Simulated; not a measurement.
**SrFeO3: further runs on a relaxed guess**

The task, for SrFeO3: see whether it has a gap, which orbitals make up the states near it and how charge is shared, tighten the relaxation and compute its phonons.

Program: an electronic-structure code. Level of theory: DFT PBE, scalar-relativistic, plane waves, PAW. These are calculated values, not measurements.

2 further runs of the same task are left out: 1 that didn't finish, 1 set aside as unsound or not needed. Runs told in other sessions of the task aren't counted.

**What was measured.**

The Fe–O distance at room temperature is 1.9255 ± 0.0005 Å, an earlier diffraction result quoted in [1]; it is half the cubic cell edge. Thermal expansion and zero-point motion lengthen it slightly relative to a static calculation, by more than the quoted uncertainty. Infrared and Raman spectra of an oxygen-annealed crystal give no sign of a structural transition on cooling [3], so the cubic cell also serves for the magnetic ground state.

That state is an incommensurate helix with k = (0.129, 0.129, 0.129) at low temperature, from neutron diffraction on a stoichiometric crystal [1]. Iron neighbours along a cube edge are thus turned by roughly 46°, which a collinear cell cannot reproduce. The ordered moment is 2.960 ± 0.012 μB at 2 K [1]. A 14 nm film under 0.5% tensile strain on LSAT has q = 0.356 Å⁻¹ by resonant soft x-ray diffraction [5], against an earlier bulk value of 0.367 Å⁻¹ quoted there [5].

The Néel temperature is 133 ± 1 K from magnetic Bragg intensity [1], and 134 K in earlier work quoted in [2]. A susceptibility maximum at 1 T gives 130 K [3], and a power-law fit to the Mössbauer hyperfine field gives 126.9 K [3]. The criteria differ; the Mössbauer sample contained about 0.01 oxygen vacancies per formula unit [3].

Mössbauer spectra of fully oxygenated powder give a hyperfine field of 327 ± 1 kOe at 5 K [2]. The isomer shift relative to α-Fe is 0.154 ± 0.001 mm/s at 5 K and 0.059 ± 0.001 mm/s at 293 K [2]. The second-order Doppler effect accounts for most of this fall, so the 5 K value is the better match for a calculated electron density.

The three infrared-active modes lie at 172, 249 and 559 cm⁻¹ in a crystal at room temperature, by ellipsometry [3]. Reflectance of an 18 nm film on SrTiO₃ gives 214, 294 and 578 cm⁻¹ [4]. The film contains some brownmillerite and is doubtful as a test of the ideal crystal; the bulk set is preferable.

Sources

[1] "Neutron diffraction study of spin and charge ordering in SrFeO(3-delta)" (2012, arXiv:1207.0921)
[2] "Magnetic phase diagram of cubic perovskites SrMn_1-xFe_xO_3" (2003, arXiv:cond-mat/0302214)
[3] "Magnetoresistance Effects in SrFeO(3-x): Dependence on Phase Composition and Relation to Magnetic and Charge Order" (2005, arXiv:cond-mat/0512510)
[4] "Oxygen vacancy-induced structural evolution of SrFeO$_{3-x}$ epitaxial thin film from brownmillerite to perovskite" (2018, arXiv:1808.06076)
[5] "Itinerancy-dependent non-collinear spin textures in SrFeO3, CaFeO3, and CaFeO3/SrFeO3 heterostructures probed via resonant x-ray scattering" (2019, arXiv:1906.09998)

The values used for the comparison:

“Magnetoresistance Effects in SrFeO(3-x): Dependence on Phase Composition and Relation to Magnetic and Charge Order”, 2005, arxiv:cond-mat/0512510 reports, for a bulk crystal of SrFeO3 at 300 K: infrared line 172 cm⁻¹.

From “Oxygen Vacancy-Tuned Physical Properties in Perovskite Thin Films with Multiple B-site Valance States”, 2017, pmc:5394692, for a bulk crystal of SrFeO3: lattice constant a 3.851 Å.

The runs below are set against these values where they give the same quantity.

## Step 1: The structure to begin with

Symmetry: Pm-3m, No. 221, cubic system. Conventional cell: a = 3.842 Å, b = 3.842 Å, c = 3.842 Å, α = 90.00°, β = 90.00°, γ = 90.00°. Sr (site symmetry m-3m) has 12 O at 2.72 Å in its first shell of neighbours. Fe (site symmetry m-3m) has 6 O at 1.92 Å in its first shell of neighbours. O (site symmetry 4/mmm) is surrounded by 2 Fe at 1.92 Å and 4 Sr at 2.72 Å.

Structure file:

```
Sr Fe O
1.0
     3.84177    0.00000    0.00000
     0.00000    3.84177    0.00000
     0.00000    0.00000    3.84177
Sr Fe O
1 1 3
Direct
  0.00000 0.00000 0.00000
  0.50000 0.50000 0.50000
  0.50000 0.00000 0.50000
  0.50000 0.50000 0.00000
  0.00000 0.50000 0.50000
```

The cell was relaxed beforehand at this level, from a generated guess; it needn't be the stable form of this composition. At a tolerance of 0.05 Å it has space group Pm-3m (No. 221); it has 11.34 Å³/atom, an uncorrected energy of -1.99 eV/atom over the elements.

## Step 2: Bands, states and charges

File input.yaml:

```yaml
crystal:
  lattice:
    - [3.8417743542, 0.0, 0.0]
    - [0.0, 3.8417743542, 0.0]
    - [0.0, 0.0, 3.8417743542]
  atoms:
    - { symbol: Sr, position: [0.0, 0.0, 0.0] }
    - { symbol: Fe, position: [0.5, 0.5, 0.5], spin: 2.95 }
    - { symbol: O, position: [0.5, 0.0, 0.5], spin: 0.17 }
    - { symbol: O, position: [0.5, 0.5, 0.0], spin: 0.17 }
    - { symbol: O, position: [0.0, 0.5, 0.5], spin: 0.17 }
basis:
  ecutwfc: 420
kpoints:
  mp_grid: { grid: [10, 10, 10] }
  band_path:
    path:
      - [[0.0, 0.0, 0.0], [0.0, 0.5, 0.0], [0.5, 0.5, 0.0], [0.0, 0.0, 0.0], [0.5, 0.5, 0.5], [0.0, 0.5, 0.0]]
      - [[0.5, 0.5, 0.5], [0.5, 0.5, 0.0]]
    npoints: 14
hamiltonian:
  xc: pbe
scf:
  occupations: { method: gaussian, width: 0.1 }
  n_extra_bands: 12
output:
  forces: true
  stress: true
  eigenvalues: true
  populations: true
  dos: { projected: true, de: 0.02, nscf_kmesh: { grid: [12, 12, 12] } }
  bader: true
  write_density: true
  write_potential: true
  elf: true
  volumetric_format: npy
magnetization:
  spin_polarized: true
checkpoint:
  read: start.run
  write: ck
  compress: false
  write_wavefunctions: false
  write_every: 100000
```

Command:

```bash
$ dft run input.yaml --threads 1 --pin off --max-ram 2560MiB --backend cpu --events-out ev --progress --plain --runs-dir out
```

The program printed:

```text
Warning: checkpoint.read: spin seed differs: saved e525ff6fda57…, current f5cf09b29660…; the loaded state replaces the seed-built initial guess (but the starting_ns of a DFT+U solve that opens without the state's occupation matrices), so the run may converge into the producing seed's basin, or, where the symmetry group that follows from this deck's starting moments and starting_ns does not hold the saved magnetisation, lose that magnetisation at its first build. Where atoms have moved since the state was saved, this difference can also decide whether moments are moved with them. A self-consistent run of this deck without the state starts from its starting moments and, under a DFT+U term, its starting_ns
Warning: RAYON_NUM_THREADS=1 ignored (pool sized by the plan → 1); use --threads N
scf.n_extra_bands = 12 over 22 filled bands (N_el = 44.0): the run solves 34 bands
Engine: dft, aarch64-unknown-linux-gnu
Pseudopotentials: kind: paw
Pseudopotential: Sr, paw, valence charge 10, recommended cutoff 420 eV (normal), Sr.paw
Pseudopotential: Fe, paw, valence charge 16, recommended cutoff 420 eV (normal), Fe.paw
Pseudopotential: O, paw, valence charge 6, recommended cutoff 420 eV (normal), O.paw
Functional definition: PBE
  parameter kappa = 0.804
  parameter beta = 0.06672455060314922
  exchange = pbe_x(kappa = kappa, mu = beta*pi^2/3)
  correlation = pbe_c(beta = beta)
Crystal: 5 atoms, lattice volume = 56.702 Å³
Basis set: ecut = 420 eV, 1141 PW (Γ), exchange–correlation on 54×54×54 points (8 copies of the dense FFT grid, shifted against one another)
Bands: 34, of which v1, the nominal top of the filled ones, is band 22 counted from 1 (21 counted from 0)
Symmetry: 48 space group operations
Space group: Pm-3m (ITA 221), of the structure as read, at distance tolerance 3.8e-5 Å
Magnetic group: BNS 221.92 (UNI 1594), of the structure as read, at distance tolerance 3.8e-5 Å
k-points: 56 of 1000
Non-local potential: Sr, projectors of the file, l = 0: 3, l = 1: 2, l = 2: 2
Non-local potential: Fe, projectors of the file, l = 0: 3, l = 1: 2, l = 2: 3, l = 3: 1
Non-local potential: O, projectors of the file, l = 0: 2, l = 1: 2, l = 2: 1
PAW form: soft (Blöchl's): semilocal exchange-correlation on the pseudo side does not see the compensation charge
PAW one-centre angular grid: Sr, 110 points (default); XC on 64 Gauss nodes
PAW one-centre angular grid: Fe, 590 points (default); XC on 64 Gauss nodes
PAW one-centre angular grid: O, 110 points (default); XC on 64 Gauss nodes
Initial density: read from a saved state, or passed on in memory by an earlier SCF of this step, an earlier step, the calling program or the single point that the run made first
Stability of the state it starts from, as read at its close in the collinear treatment: not read negative (Ritz values of 1 − χ₀K, real part plus size of imaginary part, from 0.64 to 1.1, by its mixing steps under the symmetry group of the SCF that read it); its run was given moments
Starting moments: Σ|m| = 3.46 μB on 4 of 5 sites; this step starts from the density that it was given
Initial wavefunctions: pseudopotential atomic-orbital guess
Functional: x = pbe(κ = 0.804, μ = 0.2195149727645171), c = pbe(β = 0.06672455060314922)
iter 1 solved again at ethr=1.10e-5 eV; its pass at ethr=3.10e-3 eV (dr2=4.85e-3 eV) is discarded
SCF iter   1: F=—  HF=-9729.582002 eV  |F-HF|=—  |Δ(HF+E_count)|=         —  Δρ=5.08e-6 (↑4.44e-6 ↓5.08e-6)  dr2=4.28e-8  dr2_m=2.37e-9  M=3.472 μB ∫|m|=3.550 μB  β_m=0.30  ethr=1.10e-5  ⟨swp⟩=2.6  Hψ=25964  notcnv=0
eigensolver tolerance schedule: the retry pair's looser diagonalisation over-reported the residual by 113389.10 of it (diagonalisation noise at an unbounded share of the residual, at the tolerance the schedule requests for it); recorded, not acted on — ethr = c·dr2/N_el stays at c = 1.0e-1
preconditioner: auto → Resta (q_TF=auto, 2.615 Å⁻¹)  ε∞=4.3  [insulator: Δε(μ)=0.144 eV  Ē_g=15.897 eV  σ=0.100 eV  W_gap=0.69  n_scr=18 (ndim 8)  ℏωp=28.8 eV  f_vac=0.001  D(μ)=0.29/eV (n_scr^D=0)  ε∞_Penn≈4.3]
spin=Collinear: Resta preconditioning applied to the charge; magnetization (m = ρ↑ − ρ↓) channel mixes plain (no charge-response kernel on spin).
SCF iter   2: F=—  HF=-9729.582013 eV  |F-HF|=—  |Δ(HF+E_count)|=   1.11e-5  Δρ=4.03e-6 (↑2.59e-6 ↓4.03e-6)  dr2=1.89e-8  dr2_m=8.10e-10  M=3.472 μB ∫|m|=3.550 μB  β_m=0.24  ethr=9.72e-11  ⟨swp⟩=15.3  Hψ=35534  notcnv=0
SCF iter   3: F=-9729.582013 eV  HF=-9729.582013 eV  |F-HF|=2.77e-9  |Δ(HF+E_count)|=   2.56e-9  Δρ=1.46e-6 (↑1.46e-6 ↓1.44e-6)  dr2=3.33e-9  dr2_m=1.17e-10  M=3.472 μB ∫|m|=3.550 μB  ethr=4.30e-11  ⟨swp⟩=5.9  Hψ=18067  notcnv=0
SCF 1 converged in 3 iterations: F = -9729.582013 eV  dr2 = 3.33e-9
NSCF: frozen V_eff on 86 k-points
NSCF: frozen V_eff on 84 k-points
SCF converged after 3 iterations
Magnetization: 3.4719 μB (23.7359 up, 20.2641 down)
Absolute magnetization: 3.5554 μB (∫|ρ↑−ρ↓|, with the PAW one-centre terms)
Spin contamination: 0.0526 ħ² per cell (⟨S²⟩ above its minimum at these occupations)
Per-site moments (μB) at R_I (Å): [(0.009226555452166895, 1.1205746877778981), (2.685709804467371, 0.7923659605537501), (0.1532432734486155, 0.7923659605537501), (0.1532432734486154, 0.7923659605537501), (0.1532432734486163, 0.7923659605537501)]
Free energy (F): -9729.582013 eV
Harris-Foulkes:  -9729.582013 eV  (|F-HF|=2.77e-9)
Internal energy: -9729.580563 eV  (E = F + TS)
E sigma→0 (E₀):  -9729.581288 eV
Entropy (-TS):   -0.001450 eV (-0.290 meV/atom)
Fermi energy:    10.895477 eV
--- Per-component energies (eV) ---
  E_band       = -357.798943
  E_kinetic    = 1113.952476
  E_local      = -4365.279066  (includes V_loc(G=0)·N_el)
  E_nonlocal   = 563.085620
  E_hartree    = 1682.230384
  E_xc         = -512.941949
  E_vxc        = -596.886373  (∫ρ·V_xc dr)
  E_paw        = -4530.087588  (= ΣΔE_a)
  E_vpaw       = -437.145314  (= ΣTr[D̂ρ^β])
  E_aug_tail   = 0.008759  (compensation charges beyond the density's cutoff)
  E_ewald      = -3680.549198
  E_smearing   = -0.001450  (= −TS)
  E_closure    = -0.000000  (closes the sum)
  Σ components = -9729.582013   (vs F -9729.582013, Δ=0.00e0)
--- Forces (eV/Å), atoms counted from 1 ---
  atom   1  Sr     0.00000000    -0.00000000    -0.00000000
  atom   2  Fe    -0.00000000     0.00000000    -0.00000000
  atom   3  O      0.00000000     0.00000000     0.00000000
  atom   4  O      0.00000000    -0.00000000     0.00000000
  atom   5  O     -0.00000000    -0.00000000    -0.00000000
  max |Σ_I F_I| component: 9.05e-29 eV/Å
--- Stress (GPa, compression-positive) ---
        0.044247       0.000000      -0.000000
       -0.000000       0.044247      -0.000000
        0.000000      -0.000000       0.044247
  P = ⅓ Tr σ = 0.0442 GPa (0.442 kbar)
--- Band table (eV; the first three rows and the last of 112) ---
  k-point 0 ↑: bands = ["-79.2911", "-45.2722", "-45.2722", "-45.2722", "-22.1016", "-7.9018", "-6.4175", "-6.4175", "-4.1141", "-4.1141", "-4.1141", "6.3072", "6.3072", "6.3072", "7.2397", "7.2397", "7.2397", "8.7222", "8.7222", "8.8786", "8.8786", "8.8786", "9.6360", "9.6360", "9.6360", "15.9647", "15.9647", "16.9176", "18.6350", "18.6350", "18.6350", "21.5609", "27.3677", "27.3677"]
  k-point 1 ↑: bands = ["-79.2911", "-45.2724", "-45.2722", "-45.2722", "-22.0987", "-7.8956", "-6.4574", "-6.4135", "-4.1074", "-4.1074", "-4.0502", "6.0411", "6.2927", "6.2927", "7.1484", "7.1484", "7.2421", "8.5672", "8.7174", "8.7967", "8.9432", "8.9432", "9.6409", "9.6409", "9.9157", "16.1363", "16.1448", "17.1566", "18.6498", "18.7743", "18.7743", "21.7118", "27.2333", "27.3422"]
  k-point 2 ↑: bands = ["-79.2911", "-45.2728", "-45.2721", "-45.2721", "-22.0910", "-7.8878", "-6.5377", "-6.4029", "-4.0898", "-4.0898", "-3.8976", "5.4650", "6.2590", "6.2590", "6.9332", "6.9332", "7.2483", "8.2437", "8.5687", "8.7309", "9.0591", "9.0591", "9.6816", "9.6816", "10.4583", "16.6137", "16.6142", "17.8181", "18.6895", "19.1462", "19.1462", "22.1257", "26.7718", "27.2709"]
  k-point 55 ↓: bands = ["-75.8443", "-41.9181", "-41.9181", "-41.9181", "-22.0137", "-6.2887", "-6.2887", "-6.2887", "-4.4020", "-4.4020", "-4.4020", "4.0547", "5.6503", "5.6503", "6.5779", "6.5779", "6.5779", "10.4631", "10.4631", "10.4631", "12.2724", "12.2724", "12.2724", "15.2793", "15.2793", "17.6238", "17.6238", "17.6238", "20.5179", "20.5179", "21.3720", "25.3412", "25.3412", "25.3412"]
--- Löwdin populations: 5 sites ---
  site symbol       q [e]    m [muB]
     0     Sr      8.2883     0.0124
     1     Fe     14.7257     2.7450
     2      O      6.8793     0.2306
     3      O      6.8793     0.2306
     4      O      6.8793     0.2306
  spilling = 0.007907 (of n_electrons = 44.000000)
--- Bader charges: 5 sites ---
  site symbol  charge [e]  shift [e]    m [muB]
     0     Sr      1.5977     0.0000     0.0180
     1     Fe      1.7306     0.0039     2.8843
     2      O     -1.1094     0.0013     0.1899
     3      O     -1.1094     0.0013     0.1899
     4      O     -1.1094     0.0013     0.1899
  estimated error of the sums over rays = 4.3e-4 e
```

Run time: 72 s. Hardware: 1 thread of Arm Neoverse V1, shared host; peak memory 0.43 GiB.

start.run is the saved state of the run that this one goes on from.

Site by site:

```
atom  moment in the atom's sphere (μB)  Löwdin electrons  Bader charge (e)  Bader volume (Å³)
 Sr1                              0.01              8.29             +1.60               15.1
 Fe2                              2.69             14.73             +1.73                7.0
  O3                              0.15              6.88             -1.11               11.5
  O4                              0.15              6.88             -1.11               11.5
  O5                              0.15              6.88             -1.11               11.5
```

The Löwdin counts miss 0.35 of the 44 electrons, which the atomic orbitals do not span, so they are no charges.

bands.tsv at the labelled points (eV, zero at the Fermi level; the bands nearest the Fermi level):

```
point  band 22 up  band 20 dn  band 23 up  band 24 up  band 21 dn  band 22 dn  band 23 dn  band 24 dn
    Γ       -2.02       -1.00       -1.26       -1.26       -0.60       -0.60       -0.60        0.52
    X       -1.76       -1.51       -0.96       -0.96       -0.54        0.53        1.09        1.09
    M       -1.24       -0.52       -0.98       -0.93        1.01        1.01        1.15        1.36
    Γ       -2.02       -1.00       -1.26       -1.26       -0.60       -0.60       -0.60        0.52
    R       -0.85       -0.43       -0.85        2.71        1.38        1.38        1.38        4.38
    X       -1.76       -1.51       -0.96       -0.96       -0.54        0.53        1.09        1.09
    R       -0.85       -0.43       -0.85        2.71        1.38        1.38        1.38        4.38
    M       -1.24       -0.52       -0.98       -0.93        1.01        1.01        1.15        1.36
```

States per cell in windows of 1 eV, from dos.tsv and pdos.tsv (zero at the Fermi level):

```csv
from,to,total,Fe 3d,O 2p
-7,-6,1.60,0.55,0.92
-6,-5,3.34,1.30,1.87
-5,-4,4.40,1.42,2.80
-4,-3,1.97,0.70,1.19
-3,-2,3.14,0.48,2.47
-2,-1,6.20,1.18,4.80
-1,0,1.38,0.45,0.87
0,1,2.74,1.83,0.81
1,2,1.75,1.07,0.58
2,3,0.82,0.41,0.36
3,4,0.52,0.28,0.23
4,5,0.15,0.07,0.07
5,6,0.24,0.00,0.00
```

A further 22 or so states lie below the table's range.

Density in a lattice plane of the grid's cell (edges 3.84 and 3.84 Å, at 0.500 of the third edge), which holds Fe and O.

Values in e/Å³, 12 rows by 12 columns:
```
 0.05  0.06  0.10  0.29  1.17  3.52  5.08  3.52  1.17  0.29  0.10  0.06
 0.11  0.10  0.11  0.20  0.54  1.23  1.77  1.23  0.54  0.20  0.11  0.10
 0.36  0.29  0.20  0.18  0.31  0.55  0.71  0.55  0.31  0.18  0.20  0.29
 1.74  1.17  0.54  0.31  0.61  2.07  3.41  2.07  0.61  0.31  0.54  1.17
 5.56  3.52  1.23  0.55  2.07  9.82 18.04  9.82  2.07  0.55  1.23  3.52
 7.65  5.08  1.77  0.71  3.41 18.04 35.44 18.04  3.41  0.71  1.77  5.08
 5.56  3.52  1.23  0.55  2.07  9.82 18.04  9.82  2.07  0.55  1.23  3.52
 1.74  1.17  0.54  0.31  0.61  2.07  3.41  2.07  0.61  0.31  0.54  1.17
 0.36  0.29  0.20  0.18  0.31  0.55  0.71  0.55  0.31  0.18  0.20  0.29
 0.11  0.10  0.11  0.20  0.54  1.23  1.77  1.23  0.54  0.20  0.11  0.10
 0.05  0.06  0.10  0.29  1.17  3.52  5.08  3.52  1.17  0.29  0.10  0.06
 0.04  0.05  0.11  0.36  1.74  5.56  7.65  5.56  1.74  0.36  0.11  0.05
```
Columns run along the first of these edges and rows up along the second, over one cell in 12 and 12 even steps from the bottom left corner. Atoms in the plane (fractional): Fe at (0.50, 0.50), O at (0.50, 0.00), O at (0.00, 0.50).

ELF in the same plane.

Values, 12 rows by 12 columns:
```
0.03 0.03 0.12 0.52 0.79 0.75 0.57 0.75 0.79 0.52 0.12 0.03
0.20 0.12 0.07 0.21 0.55 0.70 0.73 0.70 0.55 0.21 0.07 0.12
0.67 0.52 0.21 0.09 0.14 0.19 0.21 0.19 0.14 0.09 0.21 0.52
0.83 0.79 0.55 0.14 0.15 0.29 0.35 0.29 0.15 0.14 0.55 0.79
0.64 0.75 0.70 0.19 0.29 0.61 0.74 0.61 0.29 0.19 0.70 0.75
0.22 0.57 0.73 0.21 0.35 0.74 0.89 0.74 0.35 0.21 0.73 0.57
0.64 0.75 0.70 0.19 0.29 0.61 0.74 0.61 0.29 0.19 0.70 0.75
0.83 0.79 0.55 0.14 0.15 0.29 0.35 0.29 0.15 0.14 0.55 0.79
0.67 0.52 0.21 0.09 0.14 0.19 0.21 0.19 0.14 0.09 0.21 0.52
0.20 0.12 0.07 0.21 0.55 0.70 0.73 0.70 0.55 0.21 0.07 0.12
0.03 0.03 0.12 0.52 0.79 0.75 0.57 0.75 0.79 0.52 0.12 0.03
0.02 0.03 0.20 0.67 0.83 0.64 0.22 0.64 0.83 0.67 0.20 0.03
```
Columns run along the first of these edges and rows up along the second, over one cell in 12 and 12 even steps from the bottom left corner. Atoms in the plane (fractional): Fe at (0.50, 0.50), O at (0.50, 0.00), O at (0.00, 0.50).

Both are smooth fields of the valence electrons: close to the nuclei they are not physical.

Spin density (up less down) in a lattice plane of the grid's cell (edges 3.84 and 3.84 Å, at 0.500 of the third edge), which holds Fe and O.

Ten even steps from '0' (-0.10 e/Å³) to '9' (7.88 e/Å³):
```
000000000000000000000000
000000000000000000000000
000000000000000000000000
000000000000000000000000
000000000000000000000000
000000000000000000000000
000000000000100000000000
000000000122322100000000
000000000136763100000000
000000000247974200000000
000000000136763100000000
000000000122322100000000
000000000000100000000000
000000000000000000000000
000000000000000000000000
000000000000000000000000
000000000000000000000000
000000000000000000000000
000000000000000000000000
000000000000000000000000
```
Columns run along the first of these edges and rows up along the second, over one cell in 24 and 20 even steps from the bottom left corner. Atoms in the plane (fractional): Fe at (0.50, 0.50), O at (0.50, 0.00), O at (0.00, 0.50).

The highest ELF values outside the cores: 0.85 beside O, off the lines to its neighbours, 0.6 Å from O.

## Step 3: The same system, input altered

File input.yaml:

```yaml
crystal:
  lattice:
    - [3.8417743542, 0.0, 0.0]
    - [0.0, 3.8417743542, 0.0]
    - [0.0, 0.0, 3.8417743542]
  atoms:
    - { symbol: Sr, position: [0.0, 0.0, 0.0], spin: 2.0 }
    - { symbol: Fe, position: [0.5, 0.5, 0.5], spin: 2.95 }
    - { symbol: O, position: [0.5, 0.0, 0.5], spin: 0.17 }
    - { symbol: O, position: [0.5, 0.5, 0.0], spin: 0.17 }
    - { symbol: O, position: [0.0, 0.5, 0.5], spin: 0.17 }
basis:
  ecutwfc: 420
kpoints:
  mp_grid: { grid: [10, 10, 10] }
hamiltonian:
  xc: pbe
scf:
  occupations: { method: gaussian, width: 0.1 }
  max_iter: 100
output:
  forces: true
  eigenvalues: true
  stress: true
```

Command:

```bash
$ dft run input.yaml --threads 1 --pin off --max-ram 2560MiB --backend cpu --events-out ev --progress --plain --runs-dir out
```

The program printed:

```text
Error: inconsistent input (magnetization.spin_polarized): false but per-atom `spin:`, `per_species`, `initial_magnetization`, `magnetic_field`, or `spin_locking` is set
```

Wall time 0.03 s (1 thread of Arm Neoverse V1, shared host); peak memory 0.031 GiB.

## Step 4: Reading the log

The run ended at the input check. It says: «inconsistent input (magnetization.spin_polarized): false but per-atom `spin:`, `per_species`, `initial_magnetization`, `magnetic_field`, or `spin_locking` is set»

The suspect setting: magnetization.spin_polarized is missing. Moments need two spin channels, and the input asks for one.

The cure: set magnetization.spin_polarized to true.

(Continued in part 2 of 4.)
